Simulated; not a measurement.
# CHClGe (singlet): wave-function methods side by side at distance Ge2–Cl3 = 2.577 Å, cc-pVDZ

Aim: climb from Hartree-Fock through coupled cluster and multireference methods for CHClGe (singlet) at one geometry and basis, and see what each rung misses.

Method: cc-pVDZ, core rule «outside noble gas», up to 20 orbitals frozen; program: unnamed code, Gaussian basis.

To be run: UHF; CCSD(T) on RHF; CCSD(T) on UHF; BCCD(T) on RHF; CISD; CCSDT(Q) on RHF; CASSCF and MRCISD+Q, 2 electrons in 2 orbitals; CASSCF and NEVPT2, 2 electrons in 2 orbitals; CASSCF and MRCISD+Q, 8 electrons in 8 orbitals; CASSCF and NEVPT2, 8 electrons in 8 orbitals.

32 further runs of the same task are left out: 30 that didn't finish, 2 set aside as unsound or not needed.

### Step 1. What is computed

The geometry derives from a PBE0/def2-TZVP stationary point (not a proven minimum). One bond is set to the value named and the two fragments are kept rigid. No spin-orbit coupling is included. The filled d shell of Ge may be among the frozen orbitals whatever the setting's name suggests; the logs give the count.

4 atoms, charge 0, spin multiplicity 1.

Atoms are counted from 1 here; the program's logs count them from 0.

Bond lengths: C1–Ge2 1.736 Å, C1–H4 1.087 Å, Ge2–Cl3 2.577 Å. Angles: Ge2–C1–H4 133.7°, C1–Ge2–Cl3 129.0°.

In the tables R marks a restricted determinant and U an unrestricted one; 'pair' is the active space of 2 electrons in 2 orbitals; 'frontier' is the active space of 8 electrons in 8 orbitals; energies count from the table's Hartree-Fock row.

### Step 2. UHF

in.yaml reads:

```yaml
crystal:
  periodic: [false, false, false]
  atoms:
    - {symbol: C, position_ang: [0.000000, -0.760104, 1.956971]}
    - {symbol: Ge, position_ang: [0.000000, 0.290795, 0.575304]}
    - {symbol: Cl, position_ang: [0.000000, -0.321534, -1.927891]}
    - {symbol: H, position_ang: [0.000000, -0.589944, 3.030787]}
basis:
  gaussian: {orbitals: cc-pVDZ}
magnetization: {spin_polarized: true, initial_magnetization: 0}
hamiltonian: {xc: hf}
output: {orbitals: {seedname: orbitals}}
```

Launch:

```bash
> dft run in.yaml --threads 1 --pin off --events-out ev --progress --plain --max-ram 2393MiB
```

The program printed:

```text
Functional definition: HF
  name "HF"
  cite "Fock, Z. Phys. 61, 126 (1930) doi:10.1007/BF01340294"
  parent pbe
  exchange = exact_x
  correlation = 0
700 factors; integrals over basis functions are off by at most 6.9e-4 eV
mean field evaluation 1: about -70016.3598 eV, gradient 1.6e1 eV
mean field evaluation 2: about -70016.3647 eV, gradient 1.6e1 eV
mean field evaluation 4: about -70018.5571 eV, gradient 2.3e0 eV
mean field evaluation 8: about -70018.7096 eV, gradient 1.1e-1 eV
mean field evaluation 16: about -70018.8410 eV, gradient 1.0e0 eV
mean field evaluation 32: about -70017.5576 eV, gradient 1.4e1 eV
mean field evaluation 64: about -70019.0197 eV, gradient 2.3e0 eV
mean field evaluation 96: about -70019.2110 eV, gradient 2.2e-1 eV
mean field evaluation 128: about -70017.4535 eV, gradient 1.0e0 eV
mean field evaluation 160: about -70018.7103 eV, gradient 2.1e-5 eV
mean field -70019.63770978 eV, -2573.1742248193 hartree, gradient 3.8e-6 eV, S^2 1.369703; 7 other end points of the search recorded, 0 dependent functions left out
reference -70019.63770978 eV, -2573.1742248193 hartree; 28, 28 occupied and 36, 36 virtual orbitals, 700 factors
Total energy: -70019.63770978 eV, -2573.1742248193 hartree
```

Run time: 6.5 s. Hardware: 1 thread of Intel Xeon Platinum 8488C, shared host.

From the report: ⟨S²⟩ of the determinant 1.370 (pure singlet: 0.00). The determinant is far from a pure spin state, so its energy mixes those of several spin states (harmless only where they are near-degenerate, as at dissociation).

The unrestricted solution breaks the spin symmetry, so the restricted determinant is unstable here.

### Step 3. CCSD(T) on RHF

in.yaml: that of step 2 with these lines changed.

```diff
@@ -9,4 +9,3 @@
   gaussian: {orbitals: cc-pVDZ}
-magnetization: {spin_polarized: true, initial_magnetization: 0}
-hamiltonian: {xc: hf}
-output: {orbitals: {seedname: orbitals}}
+magnetization: {spin_polarized: false}
+correlation: {method: ccsd_t, electrons: outside_noble_gas}
```

Launched as before.

The program printed, shortened:

```text
Functional definition: HF
  name "HF"
  cite "Fock, Z. Phys. 61, 126 (1930) doi:10.1007/BF01340294"
  parent pbe
[...]
700 factors; integrals over basis functions are off by at most 6.9e-4 eV
[...]
mean field -70018.71027871 eV, -2573.1401423562 hartree, gradient 2.7e-6 eV, S^2 0.000000; 4 other end points of the search recorded, 0 dependent functions left out; unrestricted orbitals would lower it
determinant -70018.71027871 eV, -2573.1401423562 hartree, with singles and doubles -70029.19824354 eV, -2573.5255679546 hartree
determinant -70016.82322796 eV, -2573.0707945202 hartree, with singles and doubles -70026.29925236 eV, -2573.4190319937 hartree
20 core orbitals not correlated: weight in the atoms' cores, before any rotation towards them, 0.998 or more for the frozen orbitals, at most 0.001 for the correlated occupied ones
reference -70018.71027871 eV, -2573.1401423562 hartree; 8, 8 occupied and 36, 36 virtual orbitals, 700 factors
second order -9.28094683 eV of doubles, -0.00000000 eV of singles
cycle   1  -10.48927487 eV  change   -1.3e-3 eV  update   5.9e-3
[...]
cycle  10  -10.49616695 eV  change   -8.0e-6 eV  update   1.2e-5
perturbative correction -0.59052627 eV, -0.0217014403 hartree
Total energy: -70029.79697194 eV, -2573.5475708175 hartree
```

It took 3.2 s on 1 thread of Intel Xeon Platinum 8488C, shared host.

From the report: correlation -11.0867 eV; T1 0.061; largest double amplitude 0.16.

### Step 4. CCSD(T) on UHF

in.yaml: that of step 3 with these lines changed.

```diff
@@ -9,3 +9,3 @@
   gaussian: {orbitals: cc-pVDZ}
-magnetization: {spin_polarized: false}
+magnetization: {spin_polarized: true, initial_magnetization: 0}
 correlation: {method: ccsd_t, electrons: outside_noble_gas}
```

The command is unchanged.

The program printed, shortened:

```text
Functional definition: HF
  name "HF"
  cite "Fock, Z. Phys. 61, 126 (1930) doi:10.1007/BF01340294"
  parent pbe
[...]
700 factors; integrals over basis functions are off by at most 6.9e-4 eV
[...]
mean field -70019.63770978 eV, -2573.1742248193 hartree, gradient 2.2e-6 eV, S^2 1.369703; 15 other end points of the search recorded, 0 dependent functions left out
determinant -70019.63770978 eV, -2573.1742248193 hartree, with singles and doubles -70029.01805062 eV, -2573.5189459869 hartree
determinant -70019.54920078 eV, -2573.1709721736 hartree, with singles and doubles -70029.00793825 eV, -2573.5185743643 hartree
determinant -70019.21466933 eV, -2573.1586783695 hartree, with singles and doubles -70028.47555227 eV, -2573.4990095402 hartree
determinant -70018.71027871 eV, -2573.1401423562 hartree, with singles and doubles -70029.19756376 eV, -2573.5255429731 hartree
[...]
determinant -70016.61768358 eV, -2573.0632409036 hartree, with singles and doubles -70026.56791243 eV, -2573.4289050693 hartree
determinant -70019.63770978 eV, -2573.1742248193 hartree, with singles and doubles -70029.12198963 eV, -2573.5227656753 hartree
determinant -70019.54920078 eV, -2573.1709721736 hartree, with singles and doubles -70029.18940472 eV, -2573.5252431340 hartree
determinant -70018.71027871 eV, -2573.1401423562 hartree, with singles and doubles -70029.20645025 eV, -2573.5258695459 hartree
20 core orbitals not correlated: weight in the atoms' cores, before any rotation towards them, 0.998 or more for the frozen orbitals, at most 0.001 for the correlated occupied ones
reference -70018.71027871 eV, -2573.1401423562 hartree; 8, 8 occupied and 36, 36 virtual orbitals, 700 factors
second order -9.28094712 eV of doubles, -0.00000000 eV of singles
cycle   1  -10.49616942 eV  change    2.1e-6 eV  update   2.3e-6
perturbative correction -0.59052267 eV, -0.0217013080 hartree
Total energy: -70029.79697080 eV, -2573.5475707757 hartree
```

It took 30 s on 1 thread of Intel Xeon Platinum 8488C, shared host.

From the report: ⟨S²⟩ of the determinant 0.000 (pure singlet: 0.00); correlation -11.0867 eV; T1 0.061; largest double amplitude 0.16.

### Step 5. BCCD(T) on RHF

in.yaml: that of step 4 with these lines changed.

```diff
@@ -9,3 +9,3 @@
   gaussian: {orbitals: cc-pVDZ}
-magnetization: {spin_polarized: true, initial_magnetization: 0}
-correlation: {method: ccsd_t, electrons: outside_noble_gas}
+magnetization: {spin_polarized: false}
+correlation: {method: bccd_t, electrons: outside_noble_gas}
```

Launched as before.

The program printed, shortened:

```text
Functional definition: HF
  name "HF"
  cite "Fock, Z. Phys. 61, 126 (1930) doi:10.1007/BF01340294"
  parent pbe
[...]
700 factors; integrals over basis functions are off by at most 6.9e-4 eV
[...]
mean field -70018.71027871 eV, -2573.1401423562 hartree, gradient 2.7e-6 eV, S^2 0.000000; 4 other end points of the search recorded, 0 dependent functions left out; unrestricted orbitals would lower it
determinant -70018.71027871 eV, -2573.1401423562 hartree, with singles and doubles -70029.19824354 eV, -2573.5255679546 hartree
determinant -70016.82322796 eV, -2573.0707945202 hartree, with singles and doubles -70026.29925236 eV, -2573.4190319937 hartree
20 core orbitals not correlated: weight in the atoms' cores, before any rotation towards them, 0.998 or more for the frozen orbitals, at most 0.001 for the correlated occupied ones
reference -70018.71027871 eV, -2573.1401423562 hartree; 8, 8 occupied and 36, 36 virtual orbitals, 700 factors
second order -9.28094683 eV of doubles, -0.00000000 eV of singles
cycle   1  -10.33745803 eV  change    1.5e-1 eV  update   6.2e-2
[...]
cycle  13  -10.42196195 eV  change   -6.8e-6 eV  update   7.9e-6
perturbative correction -0.63657792 eV, -0.0233938070 hartree
Total energy: -70029.76881858 eV, -2573.5465362005 hartree
```

Run time: 3.6 s. Hardware: 1 thread of Intel Xeon Platinum 8488C, shared host.

From the report: correlation -11.0585 eV; largest double amplitude 0.16.

### Step 6. CISD

in.yaml: that of step 5 with these lines changed.

```diff
@@ -9,3 +9,2 @@
   gaussian: {orbitals: cc-pVDZ}
-magnetization: {spin_polarized: false}
-correlation: {method: bccd_t, electrons: outside_noble_gas}
+correlation: {active_space: {ras: {orbitals: [8, 0, 36], electrons: 16, max_holes: 2, max_particles: 2}, fixed_orbitals: true}}
```

Launched as before.

The program printed:

```text
Functional definition: HF
  name "HF"
  cite "Fock, Z. Phys. 61, 126 (1930) doi:10.1007/BF01340294"
  parent pbe
  exchange = exact_x
  correlation = 0
700 factors; integrals over basis functions are off by at most 6.9e-4 eV
mean field evaluation 1: about -70016.3598 eV, gradient 2.3e1 eV
mean field evaluation 2: about -70016.3647 eV, gradient 2.3e1 eV
mean field evaluation 4: about -70018.5571 eV, gradient 3.3e0 eV
mean field evaluation 8: about -70018.7096 eV, gradient 1.5e-1 eV
mean field evaluation 16: about -70016.1952 eV, gradient 2.3e1 eV
mean field evaluation 32: about -70018.7098 eV, gradient 2.8e-1 eV
mean field -70018.71027871 eV, -2573.1401423562 hartree, gradient 2.7e-6 eV, S^2 0.000000; 3 other end points of the search recorded, 0 dependent functions left out
reference -70018.71027871 eV, -2573.1401423562 hartree; 28, 28 occupied and 36, 36 virtual orbitals, 700 factors
state -70027.67413054 eV, -2573.4695578349 hartree
Total energy: -70027.67413054 eV, -2573.4695578349 hartree
```

Run time: 3.1 s. Hardware: 1 thread of Intel Xeon Platinum 8488C, shared host.

From the report: 61,345 determinants.

[end of part 1 of 2]
